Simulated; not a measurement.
Debugging a check of forces and pressure against finite differences of AgBiTeSe (distorted cell) (the Python package of the program (0.2.0)).

`agbitese.py`
```python
# -*- coding: utf-8 -*-
"""Do the forces of AgBiTeSe match the slope of the free energy with displaced atoms."""

from dataclasses import dataclass

import dft as az
import numpy as np


@dataclass
class RunConfig:
    xc: str = "pbe"
    occupations: str = "fixed"
    ecut: int = 540
    mesh: tuple[int, ...] = (4, 4, 2)
    tolerance: float = 1e-09


cfg = RunConfig()

VECTORS = np.array([
    [4.26565, -0.10712, -0.04039],
    [-0.10712, 4.21361, -0.05466],
    [-0.06047, -0.08184, 6.40885],
])
SITES = [
    ("Ag", (0.963, 0.99626, 0.98805)),
    ("Bi", (0.50029, 0.52235, 0.5005)),
    ("Te", (0.4906, 0.47222, 0.9985)),
    ("Se", (0.00095, 0.9839, 0.49473)),
]


def build(cell):
    crystal = az.Crystal(lattice=az.Lattice.of(cell))
    for symbol, position in SITES:
        crystal = crystal.atom(symbol, position)
    return crystal


def main():
    def solve(crystal):
        return (
            crystal.calculation()
            .functional(cfg.xc)
            .occupations(cfg.occupations)
            .basis(cfg.ecut, xc_grid=2)
            .kpoints(*cfg.mesh)
            .scf(tolerance=cfg.tolerance)
            .forces()
            .stress()
            .run(threads=1)
        ).report


    centre = solve(build(VECTORS))
    start = build(VECTORS)
    # central difference: F = -(E(+h) - E(-h)) / 2h
    print(f"force on atom 1 along z: analytic {centre['forces_ev_ang'][1][2]:.4f} eV/A")
    for h in (0.005, 0.02):
        shift = np.eye(3)[2] * h @ np.linalg.inv(VECTORS)
        plus, minus = (solve(start.move(1, to=np.array(SITES[1][1]) + sign * shift))["lagrangian_ev"] for sign in (1, -1))
        print(f"  step {h} A: numerical {-(plus - minus) / (2 * h):.4f} eV/A")
    # P = -dF/dV; the difference feels the change of the plane-wave count with the cell
    volume = abs(np.linalg.det(VECTORS))
    larger, smaller = (solve(build(VECTORS * (1 + sign * 0.005) ** (1 / 3)))["lagrangian_ev"] for sign in (1, -1))
    numerical = -(larger - smaller) / (0.01 * volume) * 160.21766
    print(f"pressure: analytic {np.trace(centre['stress_gpa']) / 3:.3f}, numerical {numerical:.3f} GPa")


if __name__ == "__main__":
    main()
```

Output of `python agbitese.py`:
```text
DeckWarning: output.stress: scf.convergence.dr2_threshold = 1e-9 eV is looser than the 4e-10 eV advised for a printed stress (1e-10 eV for each atom of the cell: 4). What an SCF threshold leaves in a stress goes as its square root, and in the free energy as the threshold itself, and one threshold admits the most on a small cell: of the crystals measured, under no hybrid functional and no lock of the moments, on runs that ended without the residual-converged pass, on stresses that held no [...]
RunWarning: iter 1: σ=0 fill of 33 bands saw a band overlap (occupied 9.5488 eV > unoccupied 9.3482 eV) — on an unconverged iterate often a transient of an unconverged empty band; one that stands at the close is told there (band_overlap_at_count); if the run fails to converge, the spectrum is likely genuinely metallic at σ=0 — use a smearing of finite width or the tetrahedron method (which not every kind of run takes: see the entry of scf.occupations.method in the input reference), with at [...]
RunWarning: the bands overlap at the fill by count (33 filled at each k-point of a channel): the highest filled level, 9.656336 eV at k-index 6, stands 0.3448 eV over the lowest empty one, 9.311549 eV at k-index 15, so that a fill of the lowest levels lies lower and no gap is reported. A metal, or a carrier in a host's bands, wants a smearing of finite width or the tetrahedron method (`scf.occupations.method`). A defect's level that its images broaden is meant whole, and this fill is then the [...]
force on atom 1 along z: analytic -0.1164 eV/A
  step 0.005 A: numerical -0.1163 eV/A
  step 0.02 A: numerical -0.1139 eV/A
pressure: analytic -0.919, numerical -0.918 GPa
```
(Warnings from the package without file and line, shortened, repeats left out.)

The script ran to its end, but the result can't be trusted. Why?

The fault: fixed occupations, though the bands overlap at this level of theory. The change:

```diff
--- before
+++ after
@@ -12,3 +12,4 @@
     xc: str = "pbe"
-    occupations: str = "fixed"
+    occupations: str = "fermi_dirac"
+    smearing_width: float = 0.05
     ecut: int = 540
@@ -45,3 +46,3 @@
             .functional(cfg.xc)
-            .occupations(cfg.occupations)
+            .occupations(cfg.occupations, width=cfg.smearing_width)
             .basis(cfg.ecut, xc_grid=2)
```

With that change:

Running `python agbitese.py` prints:
```text
DeckWarning: output.stress: scf.convergence.dr2_threshold = 1e-9 eV is looser than the 4e-10 eV advised for a printed stress (1e-10 eV for each atom of the cell: 4). What an SCF threshold leaves in a [...]
force on atom 1 along z: analytic -0.0602 eV/A
  step 0.005 A: numerical -0.0602 eV/A
  step 0.02 A: numerical -0.0602 eV/A
pressure: analytic -0.667, numerical -0.666 GPa
```
(Warnings from the package without file and line, shortened.)

The mesh is modest for a metal, so energies can be off by several to tens of meV an atom and pressures by half a GPa or more; differences at equal mesh fare better. Pressure is positive in compression. Spin-orbit coupling, which matters for elements this heavy, is left out. The cell is a database structure, distorted on purpose. The central difference errs as the square of the step, so the shorter step is the fairer test; what remains comes from the finite grid and the SCF threshold. Wall time of the script: 94 s on 1 thread of Arm Neoverse V1 (shared host), peak memory 0.52 GiB.
